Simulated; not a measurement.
HfB:

```
Hf B
1.0
     0.00000    2.31000    2.31000
     2.31000    0.00000    2.31000
     2.31000    2.31000    0.00000
Hf B
1 1
Direct
  0.50000 0.50000 0.50000
  0.00000 0.00000 0.00000
```

```yaml
Program: an electronic-structure code
Task: relaxation of cell and atoms
Functional: BLYP
Potentials_or_basis: built-in PAW
Cutoff: "420 eV (not typed: the program's choice for these potentials)"
k_mesh: 10 × 10 × 10
Occupations: fermi-dirac, width 0.05 eV
Spin: no spin polarisation
```

At the start: volume 12.33 Å³/atom.

Task: How do energy, volume and symmetry change on relaxing?

Result: It ends after 7 steps and the volume is 14.59 Å³/atom (+18.4 %); space group Fm-3m (No. 225, to 0.05 Å).

Step by step:
| step | energy change (eV) | largest force (eV/Å) | volume (Å³) |
| --- | --- | --- | --- |
| 1 | 0.0000 | 0.0000 | 24.65 |
| 2 | -0.4341 | 0.0000 | 28.35 |
| 3 | -0.4447 | 0.0000 | 28.99 |
| 4 | -0.4450 | 0.0000 | 29.15 |
| 5 | -0.4504 | 0.0000 | 29.15 |
| 6 | -0.4504 | 0.0000 | 29.19 |
| 7 | -0.4504 | 0.0000 | 29.19 |

Final structure:
```
Hf B
1.0
     0.00000    2.44368    2.44368
     2.44368    0.00000    2.44368
     2.44368    2.44368    0.00000
Hf B
1 1
Direct
  0.50000 0.50000 0.50000
  0.00000 0.00000 0.00000
```

Caveat: the volume moved by over 15 %; the plane-wave basis is chosen anew once the cell has moved, so the energies of steps on either side of that aren't comparable; the PAW data sets come from PBE, with cores solved anew for the run's functional, which leaves a small shift of forces and pressure.

The BLYP cell relaxation behind this (2 atoms in its input) took 8.1 s (wall time) on 2 threads of Arm Neoverse V1, with a peak memory of 0.32 GiB. Command: `dft run input.yaml --threads 2 --pin off --max-ram 5632MiB --backend cpu --events-out ev --progress --plain --runs-dir out`. The host was shared, and the program was a development build.
